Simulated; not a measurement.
# TaGe2: a trial structure relaxed, part 2 of 3

Where does this trial cell of TaGe2 go when cell and atoms are let free?

DFT PBE, scalar-relativistic, plane waves, PAW.

### 4 Coarse relaxation, continued

The end of the coarse run is made exact in the group found at a tolerance of 0.06 Å and reduced to its primitive cell.

Contents of input.yaml:

```yaml
crystal:
  lattice:
    - [4.6147246275, 0.0, 0.0]
    - [-2.3073623138, 3.9964687589, 0.0]
    - [0.0, 0.0, 2.7630308436]
  atoms:
    - { symbol: Ta, position: [0.0, 0.0, 0.0] }
    - { symbol: Ge, position: [0.6666666667, 0.3333333333, 0.5] }
    - { symbol: Ge, position: [0.3333333333, 0.6666666667, 0.5] }
basis:
  ecutwfc: 420
kpoints:
  mp_grid: { grid: [6, 6, 6] }
hamiltonian:
  xc: pbe
scf:
  occupations: { method: gaussian, width: 0.1 }
  lower_state_search: "off"
output:
  forces: true
  stress: true
  eigenvalues: true
relax:
  adjacent_minimum: "off"
  f_tol: 0.04
  max_steps: 70
  cell: { stress_tol: 0.4 }
```

Run with:

```console
dft run input.yaml --threads 1 --pin off --max-ram 2560MiB --backend cpu --events-out ev --progress --plain --runs-dir out
```

The program printed:

```text
Warning: RAYON_NUM_THREADS=1 ignored (pool sized by the plan → 1); use --threads N
Engine: dft, x86_64-unknown-linux-gnu
Pseudopotentials: kind: paw
Pseudopotential: Ta, paw, valence charge 13, recommended cutoff 420 eV (normal), Ta.paw
Pseudopotential: Ge, paw, valence charge 14, recommended cutoff 420 eV (normal), Ge.paw
Functional definition: PBE
  parameter kappa = 0.804
  parameter beta = 0.06672455060314922
  exchange = pbe_x(kappa = kappa, mu = beta*pi^2/3)
  correlation = pbe_c(beta = beta)
Crystal: 3 atoms, lattice volume = 50.957 Å³
Basis set: ecut = 420 eV, 975 PW (Γ), exchange–correlation on 64×64×40 points (8 copies of the dense FFT grid, shifted against one another)
Bands: 25, of which v1, the nominal top of the filled ones, is band 21 counted from 1 (20 counted from 0)
Symmetry: 24 space group operations
Space group: P6/mmm (ITA 191), of the structure as read, at distance tolerance 3.7e-5 Å
k-points: 28 of 216
Non-local potential: Ta, projectors of the file, l = 0: 3, l = 1: 2, l = 2: 2, l = 3: 1
Non-local potential: Ge, projectors of the file, l = 0: 2, l = 1: 2, l = 2: 3, l = 3: 1
PAW form: soft (Blöchl's): semilocal exchange-correlation on the pseudo side does not see the compensation charge
PAW one-centre angular grid: Ta, 590 points (default); XC on 64 Gauss nodes
PAW one-centre angular grid: Ge, 590 points (default); XC on 64 Gauss nodes
Initial density: superposition of atomic densities (neutral atoms: chi_scale 0, normalization atom), corrected by the library's trained network
Initial wavefunctions: pseudopotential atomic-orbital guess
Functional: x = pbe(κ = 0.804, μ = 0.2195149727645171), c = pbe(β = 0.06672455060314922)
SCF iter   1: F=—  HF=-18521.467730 eV  |F-HF|=—  |Δ(HF+E_count)|=         —  Δρ=5.82e-3  dr2=1.93e-2  ethr=1.77e-3  ⟨swp⟩=5.3  Hψ=3048  notcnv=0
preconditioner: auto → none  [metal: Δε(μ)=0.076 eV  Ē_g=19.180 eV  σ=0.100 eV  W_gap=0.40  n_scr=8 (ndim 8)  ℏωp=29.9 eV  f_vac=0.000  D(μ)=2.24/eV (n_scr^D=26)  sad-step TF]
SCF iter   2: F=—  HF=-18521.465022 eV  |F-HF|=—  |Δ(HF+E_count)|=   2.71e-3  Δρ=3.64e-3  dr2=8.38e-3  ethr=4.70e-5  ⟨swp⟩=1.1  Hψ=933  notcnv=0
SCF iter   3: F=—  HF=-18521.463027 eV  |F-HF|=—  |Δ(HF+E_count)|=   2.00e-3  Δρ=3.83e-4  dr2=6.89e-5  ethr=2.04e-5  ⟨swp⟩=2.0  Hψ=809  notcnv=0  defer=1
SCF iter   4: F=—  HF=-18521.463045 eV  |F-HF|=—  |Δ(HF+E_count)|=   1.77e-5  Δρ=1.30e-4  dr2=9.63e-6  ethr=1.68e-7  ⟨swp⟩=2.0  Hψ=1244  notcnv=0  defer=1
SCF iter   5: F=—  HF=-18521.463042 eV  |F-HF|=—  |Δ(HF+E_count)|=   2.61e-6  Δρ=5.63e-5  dr2=2.54e-6  ethr=2.35e-8  ⟨swp⟩=2.0  Hψ=1110  notcnv=0  defer=1
SCF iter   6: F=—  HF=-18521.463042 eV  |F-HF|=—  |Δ(HF+E_count)|=   3.96e-7  Δρ=1.40e-5  dr2=1.08e-7  ethr=6.20e-9  ⟨swp⟩=2.0  Hψ=789  notcnv=0  defer=1
SCF iter   7: F=-18521.463042 eV  HF=-18521.463042 eV  |F-HF|=7.13e-10  |Δ(HF+E_count)|=   1.65e-8  Δρ=1.93e-6  dr2=1.60e-9  ethr=2.44e-10  ⟨swp⟩=4.6  Hψ=2223  notcnv=0
SCF 1 converged in 7 iterations: F = -18521.463042 eV  dr2 = 1.60e-9
relax step   1: F+E_penalty+E_count = -18521.46304164 eV  Δ(F+E_penalty+E_count) = +0.000e0 eV  max|allowed force component| = 9.869e-17 eV/Å  Δτ_max = 0.0000 Å  P = +1.931 GPa  Ω = 50.957 Å³  (7 SCF iters, dr2 threshold 1.00e-7 eV, accepted)
Crystal: 3 atoms, lattice volume = 52.508 Å³
Basis set: ecut = 420 eV, 1023 PW (Γ), exchange–correlation on 64×64×40 points (8 copies of the dense FFT grid, shifted against one another)
Initial density: handed on by an earlier stage of this run
Initial wavefunctions: those handed on with the density
iter 1 solved again at ethr=4.72e-5 eV; its pass at ethr=3.10e-3 eV (dr2=1.93e-2 eV) is discarded
SCF iter   1: F=—  HF=-18521.509431 eV  |F-HF|=—  |Δ(HF+E_count)|=         —  Δρ=5.93e-3  dr2=2.08e-2  ethr=4.72e-5  ⟨swp⟩=1.4  Hψ=3736  notcnv=0
preconditioner: auto → none  [metal: Δε(μ)=0.036 eV  Ē_g=19.180 eV  σ=0.100 eV  W_gap=0.20  n_scr=8 (ndim 8)  ℏωp=29.4 eV  f_vac=0.000  D(μ)=2.56/eV (n_scr^D=26)]
SCF iter   2: F=—  HF=-18521.502636 eV  |F-HF|=—  |Δ(HF+E_count)|=   6.79e-3  Δρ=2.25e-3  dr2=2.60e-3  ethr=4.72e-5  ⟨swp⟩=1.9  Hψ=745  notcnv=0
SCF iter   3: F=—  HF=-18521.501927 eV  |F-HF|=—  |Δ(HF+E_count)|=   7.10e-4  Δρ=3.07e-4  dr2=1.83e-5  ethr=6.35e-6  ⟨swp⟩=2.0  Hψ=1207  notcnv=0
SCF iter   4: F=—  HF=-18521.501956 eV  |F-HF|=—  |Δ(HF+E_count)|=   2.93e-5  Δρ=1.03e-4  dr2=2.86e-6  ethr=4.45e-8  ⟨swp⟩=2.0  Hψ=1243  notcnv=0
iter 5 did not close the SCF: its close was put off for the readings that it lacked (scf_convergence_deferred on its scf_iter line)
SCF iter   5: F=-18521.501955 eV  HF=-18521.501955 eV  |F-HF|=4.79e-8  |Δ(HF+E_count)|=   1.02e-6  Δρ=2.09e-5  dr2=7.94e-8  ethr=6.97e-9  ⟨swp⟩=2.0  Hψ=1162  notcnv=0
SCF iter   6: F=-18521.501955 eV  HF=-18521.501955 eV  |F-HF|=4.00e-11  |Δ(HF+E_count)|=   6.45e-8  Δρ=2.62e-6  dr2=1.04e-9  ethr=1.94e-10  ⟨swp⟩=2.0  Hψ=2615  notcnv=0
SCF 2 converged in 6 iterations: F = -18521.501955 eV  dr2 = 1.04e-9
relax step   2: F+E_penalty+E_count = -18521.50195505 eV  Δ(F+E_penalty+E_count) = -3.891e-2 eV  max|allowed force component| = 9.252e-17 eV/Å  Δτ_max = 0.0000 Å  P = -1.181 GPa  Ω = 52.508 Å³  energy of the carried Pulay correction = -4.332e-4 eV  (6 SCF iters, dr2 threshold 3.00e-7 eV, accepted)
Crystal: 3 atoms, lattice volume = 51.957 Å³
iter 1 solved again at ethr=6.99e-6 eV; its pass at ethr=3.10e-3 eV (dr2=2.87e-3 eV) is discarded
SCF iter   1: F=—  HF=-18521.517945 eV  |F-HF|=—  |Δ(HF+E_count)|=         —  Δρ=2.18e-3  dr2=2.61e-3  ethr=6.99e-6  ⟨swp⟩=2.5  Hψ=4003  notcnv=0
preconditioner: auto → none  [metal: Δε(μ)=0.069 eV  Ē_g=19.174 eV  σ=0.100 eV  W_gap=0.37  n_scr=8 (ndim 8)  ℏωp=29.6 eV  f_vac=0.000  D(μ)=2.90/eV (n_scr^D=32)]
SCF iter   2: F=—  HF=-18521.517051 eV  |F-HF|=—  |Δ(HF+E_count)|=   8.93e-4  Δρ=8.13e-4  dr2=3.22e-4  ethr=6.36e-6  ⟨swp⟩=1.9  Hψ=738  notcnv=0
SCF iter   3: F=—  HF=-18521.516962 eV  |F-HF|=—  |Δ(HF+E_count)|=   8.96e-5  Δρ=1.04e-4  dr2=2.03e-6  ethr=7.85e-7  ⟨swp⟩=2.0  Hψ=1208  notcnv=0
SCF iter   4: F=—  HF=-18521.516987 eV  |F-HF|=—  |Δ(HF+E_count)|=   2.48e-5  Δρ=3.62e-5  dr2=3.28e-7  ethr=4.95e-9  ⟨swp⟩=2.0  Hψ=1257  notcnv=0
iter 5 did not close the SCF: its close was put off for the readings that it lacked (scf_convergence_deferred on its scf_iter line)
SCF iter   5: F=-18521.516987 eV  HF=-18521.516987 eV  |F-HF|=2.75e-9  |Δ(HF+E_count)|=   7.97e-8  Δρ=7.29e-6  dr2=9.43e-9  ethr=7.99e-10  ⟨swp⟩=2.0  Hψ=1164  notcnv=0
SCF iter   6: F=-18521.516987 eV  HF=-18521.516987 eV  |F-HF|=2.55e-11  |Δ(HF+E_count)|=   6.19e-9  Δρ=9.37e-7  dr2=1.49e-10  ethr=2.30e-11  ⟨swp⟩=2.1  Hψ=2122  notcnv=0
SCF 3 converged in 6 iterations: F = -18521.516987 eV  dr2 = 1.49e-10
relax step   3: F+E_penalty+E_count = -18521.51698656 eV  Δ(F+E_penalty+E_count) = -1.503e-2 eV  max|allowed force component| = 9.869e-17 eV/Å  Δτ_max = 0.0000 Å  P = -0.455 GPa  Ω = 51.957 Å³  energy of the carried Pulay correction = -2.809e-4 eV  (6 SCF iters, dr2 threshold 3.00e-7 eV, accepted)
Crystal: 3 atoms, lattice volume = 51.718 Å³
iter 1 solved again at ethr=1.07e-6 eV; its pass at ethr=3.10e-3 eV (dr2=4.38e-4 eV) is discarded
SCF iter   1: F=—  HF=-18521.517504 eV  |F-HF|=—  |Δ(HF+E_count)|=         —  Δρ=5.43e-4  dr2=4.57e-4  ethr=1.07e-6  ⟨swp⟩=2.0  Hψ=3337  notcnv=0
preconditioner: auto → none  [metal: Δε(μ)=0.077 eV  Ē_g=19.190 eV  σ=0.100 eV  W_gap=0.41  n_scr=8 (ndim 8)  ℏωp=29.7 eV  f_vac=0.000  D(μ)=2.79/eV (n_scr^D=32)]
SCF iter   2: F=—  HF=-18521.517411 eV  |F-HF|=—  |Δ(HF+E_count)|=   9.28e-5  Δρ=1.77e-4  dr2=2.91e-5  ethr=1.07e-6  ⟨swp⟩=2.0  Hψ=785  notcnv=0
SCF iter   3: F=—  HF=-18521.517429 eV  |F-HF|=—  |Δ(HF+E_count)|=   1.86e-5  Δρ=3.75e-5  dr2=5.18e-7  ethr=7.09e-8  ⟨swp⟩=3.0  Hψ=1211  notcnv=0
iter 4 did not close the SCF: its close was put off for the readings that it lacked (scf_convergence_deferred on its scf_iter line)
SCF iter   4: F=-18521.517429 eV  HF=-18521.517429 eV  |F-HF|=3.52e-8  |Δ(HF+E_count)|=   8.03e-8  Δρ=1.64e-5  dr2=6.25e-8  ethr=1.26e-9  ⟨swp⟩=2.0  Hψ=1165  notcnv=0
iter 5 did not close the SCF: its close was put off for the readings that it lacked (scf_convergence_deferred on its scf_iter line)
SCF iter   5: F=-18521.517429 eV  HF=-18521.517429 eV  |F-HF|=5.93e-10  |Δ(HF+E_count)|=   4.29e-8  Δρ=2.50e-6  dr2=1.42e-9  ethr=1.53e-10  ⟨swp⟩=2.2  Hψ=1245  notcnv=0
SCF iter   6: F=-18521.517429 eV  HF=-18521.517429 eV  |F-HF|=1.09e-11  |Δ(HF+E_count)|=  9.02e-10  Δρ=1.92e-7  dr2=1.07e-11  ethr=3.47e-12  ⟨swp⟩=1.0  Hψ=2117  notcnv=0
SCF 4 converged in 6 iterations: F = -18521.517429 eV  dr2 = 1.07e-11
relax step   4: F+E_penalty+E_count = -18521.51742940 eV  Δ(F+E_penalty+E_count) = -4.428e-4 eV  max|allowed force component| = 3.701e-17 eV/Å  Δτ_max = 0.0000 Å  P = +0.117 GPa  Ω = 51.718 Å³  energy of the carried Pulay correction = -2.119e-4 eV  (6 SCF iters, dr2 threshold 3.00e-7 eV, accepted)
Basis set: ecut = 420 eV, 1023 PW (Γ), exchange–correlation on 64×64×36 points (8 copies of the dense FFT grid, shifted against one another)
Initial wavefunctions: pseudopotential atomic-orbital guess (no wavefunctions were taken with the density)
iter 1 solved again at ethr=4.29e-8 eV; its pass at ethr=3.10e-3 eV (dr2=1.76e-5 eV) is discarded
SCF iter   1: F=—  HF=-18521.516053 eV  |F-HF|=—  |Δ(HF+E_count)|=         —  Δρ=1.06e-3  dr2=1.23e-5  ethr=4.29e-8  ⟨swp⟩=3.1  Hψ=4467  notcnv=0
preconditioner: auto → none  [metal: Δε(μ)=0.079 eV  Ē_g=19.202 eV  σ=0.100 eV  W_gap=0.42  n_scr=8 (ndim 8)  ℏωp=29.7 eV  f_vac=0.000  D(μ)=2.78/eV (n_scr^D=32)]
SCF iter   2: F=—  HF=-18521.517339 eV  |F-HF|=—  |Δ(HF+E_count)|=   1.29e-3  Δρ=5.31e-4  dr2=3.06e-6  ethr=2.99e-8  ⟨swp⟩=1.0  Hψ=700  notcnv=0
SCF iter   3: F=—  HF=-18521.517736 eV  |F-HF|=—  |Δ(HF+E_count)|=   3.97e-4  Δρ=4.74e-6  dr2=9.84e-9  ethr=7.47e-9  ⟨swp⟩=1.0  Hψ=700  notcnv=0
iter 4 did not close the SCF: its close was put off for the readings that it lacked (scf_convergence_deferred on its scf_iter line)
SCF iter   4: F=-18521.517736 eV  HF=-18521.517736 eV  |F-HF|=7.28e-11  |Δ(HF+E_count)|=   8.45e-9  Δρ=9.80e-7  dr2=3.83e-10  ethr=2.40e-11  ⟨swp⟩=2.0  Hψ=1257  notcnv=0
iter 5 did not close the SCF: its close was put off for the readings that it lacked (scf_convergence_deferred on its scf_iter line)
SCF iter   5: F=-18521.517736 eV  HF=-18521.517736 eV  |F-HF|=3.64e-12  |Δ(HF+E_count)|=  1.82e-11  Δρ=3.99e-7  dr2=7.56e-11  ethr=1.00e-12  ⟨swp⟩=2.0  Hψ=980  notcnv=0
SCF iter   6: F=-18521.517736 eV  HF=-18521.517736 eV  |F-HF|=3.64e-12  |Δ(HF+E_count)|=  3.64e-12  Δρ=1.22e-7  dr2=5.99e-12  ethr=1.00e-12  ⟨swp⟩=2.0  Hψ=1724  notcnv=0
SCF 5 converged in 6 iterations: F = -18521.517736 eV  dr2 = 5.99e-12
relax step   5: F+E_penalty+E_count = -18521.51773570 eV  Δ(F+E_penalty+E_count) = -3.063e-4 eV  max|allowed force component| = 5.243e-17 eV/Å  Δτ_max = 0.0000 Å  P = +0.125 GPa  Ω = 51.718 Å³  stress off target by 1.64e-1 GPa  SCF on the basis re-selected at this cell (its energy is not comparable with the rows above)  (6 SCF iters)
basis re-selected at this cell: Δ(F+E_penalty+E_count) = -3.063e-4 eV, ΔP = +0.008 GPa vs the last step (what re-selecting the basis moved, of the pressure what is left beyond the Pulay correction that the steps carried, after the strain that the cell walked since its last selection, with what the two solves' SCF thresholds leave and, on support functions, any second-order correction that the steps lacked; it is no measure of the basis error at this ecutwfc). The dense FFT grid was sized anew with the basis: this SCF ran on 32×32×18 points, the steps before it on 32×32×20, so part of this shift can come from that change (see relax.cell in the input reference). This SCF's stress stands 1.64e-1 GPa from its target on what of the cell is left free (relax.cell.stress_tol is 4.00e-1 GPa) and its largest allowed force component is 5.24e-17 eV/Å (relax.f_tol is 4.00e-2 eV/Å): within both
SCF converged after 6 iterations
Free energy (F): -18521.517736 eV
Harris-Foulkes:  -18521.517736 eV  (|F-HF|=3.64e-12)
Internal energy: -18521.503840 eV  (E = F + TS)
E sigma→0 (E₀):  -18521.510788 eV
Entropy (-TS):   -0.013895 eV (-4.632 meV/atom)
Fermi energy:    15.368774 eV
--- Per-component energies (eV) ---
  E_band       = -274.500763
  E_kinetic    = 588.899913
  E_local      = -4659.117003  (includes V_loc(G=0)·N_el)
  E_nonlocal   = 849.567513
  E_hartree    = 2007.209782
  E_xc         = -370.466104
  E_vxc        = -334.469153  (∫ρ·V_xc dr)
  E_paw        = -12433.729057  (= ΣΔE_a)
  E_vpaw       = -733.802394  (= ΣTr[D̂ρ^β])
  E_aug_tail   = 0.000790  (compensation charges beyond the density's cutoff)
  E_ewald      = -4503.869674
  E_smearing   = -0.013895  (= −TS)
  E_closure    = 0.000000  (closes the sum)
  Σ components = -18521.517736   (vs F -18521.517736, Δ=0.00e0)
--- Forces (eV/Å), atoms counted from 1 ---
  atom   1  Ta     0.00000000     0.00000000     0.00000000
  atom   2  Ge    -0.00000000    -0.00000000     0.00000000
  atom   3  Ge     0.00000000     0.00000000     0.00000000
  max |Σ_I F_I| component: 1.85e-17 eV/Å
--- Stress (GPa, compression-positive) ---
        0.163680      -0.000000       0.000000
       -0.000000       0.163680       0.000000
        0.000000       0.000000       0.046226
  P = ⅓ Tr σ = 0.1245 GPa (1.245 kbar)
--- Band table (eV; the first three rows and the last of 28) ---
  k-point 0: bands = ["-53.0091", "-19.5856", "-19.5856", "-18.7596", "-9.6029", "-9.5261", "-9.4472", "-9.4472", "-9.4084", "-9.4084", "-9.3870", "-9.3870", "-9.3672", "-9.3672", "2.0228", "8.5004", "10.0520", "10.0520", "11.7980", "14.4875", "14.4875", "18.7698", "18.9077", "18.9077", "19.3304"]
  k-point 1: bands = ["-52.9833", "-19.5458", "-19.5458", "-19.1147", "-9.5497", "-9.4680", "-9.4456", "-9.4456", "-9.4317", "-9.4317", "-9.3881", "-9.3881", "-9.3832", "-9.3832", "2.6249", "9.0481", "10.6162", "10.6162", "13.1792", "13.9422", "13.9422", "17.0702", "18.9739", "18.9739", "19.0640"]
  k-point 2: bands = ["-52.9313", "-19.7789", "-19.4650", "-19.4650", "-9.4812", "-9.4812", "-9.4437", "-9.4387", "-9.4387", "-9.4226", "-9.4226", "-9.3828", "-9.3828", "-9.3514", "4.3641", "10.7159", "11.5637", "12.2508", "12.2508", "12.7651", "12.7651", "17.5402", "17.5402", "17.6655", "18.1521"]
  k-point 27: bands = ["-52.9052", "-20.0897", "-19.4271", "-19.4271", "-9.5140", "-9.4907", "-9.4720", "-9.4720", "-9.4341", "-9.4338", "-9.4338", "-9.3207", "-9.3158", "-9.3158", "7.7253", "7.7253", "10.8184", "10.8184", "12.5004", "14.5822", "14.6648", "14.6648", "16.9495", "16.9495", "20.6821"]
--- Relaxed structure (4 steps of the walk, 4 accepted, 1 SCFs on fresh bases) ---
  F+E_penalty+E_count = -18521.51773570 eV   max|allowed force component| = 5.243e-17 eV/Å   (the final SCF, on the basis selected at the relaxed cell)
  cell:  # Å, volume = 51.7177 Å³
    - [4.710998843420327, 2.9469779545195244e-11, 0.0]
    - [-2.3554994217356855, 4.0798446755863775, 0.0]
    - [0.0, 0.0, 2.6908062290287993]
  atoms:
    - { symbol: Ta, position: [5.225129585329476e-35, -1.6063597312453682e-35, 0.0] }
    - { symbol: Ge, position: [0.6666666666666667, 0.33333333333333326, 0.49999999999999994] }
    - { symbol: Ge, position: [0.3333333333333333, 0.6666666666666665, 0.49999999999999994] }
```

Wall time 3.9 s (1 thread of AMD EPYC 9R45 (Zen 5), shared host); peak memory 0.38 GiB.

The steps of the relaxation:

```csv
step,E - E(step 1) (eV/cell),largest force component (eV/Å),pressure (GPa),volume (Å³)
1,0.0000,0.0000,1.93,50.96
2,-0.0389,0.0000,-1.18,52.51
3,-0.0539,0.0000,-0.45,51.96
4,-0.0544,0.0000,0.12,51.72
5,-0.0547,0.0000,0.12,51.72
```

Step 1 is the start. Step 5 repeats the geometry before it on a plane-wave basis chosen anew for that cell, so its energy need not be comparable with the rows above.

|  | before | after | change |
| --- | --- | --- | --- |
| a (Å) | 4.615 | 4.711 | +2.1 % |
| b (Å) | 4.615 | 4.711 | +2.1 % |
| c (Å) | 2.763 | 2.691 | -2.6 % |
| volume (Å³/atom) | 16.99 | 17.24 | +1.5 % |
| shortest distance (Å) | 2.664 | 2.691 | +1.0 % |
| space group (0.01 Å) | P6/mmm | P6/mmm | same |

Forces and stress were held to the start's 24 operations: a distortion of lower symmetry was not tested.

(Continued in part 3 of 3.)
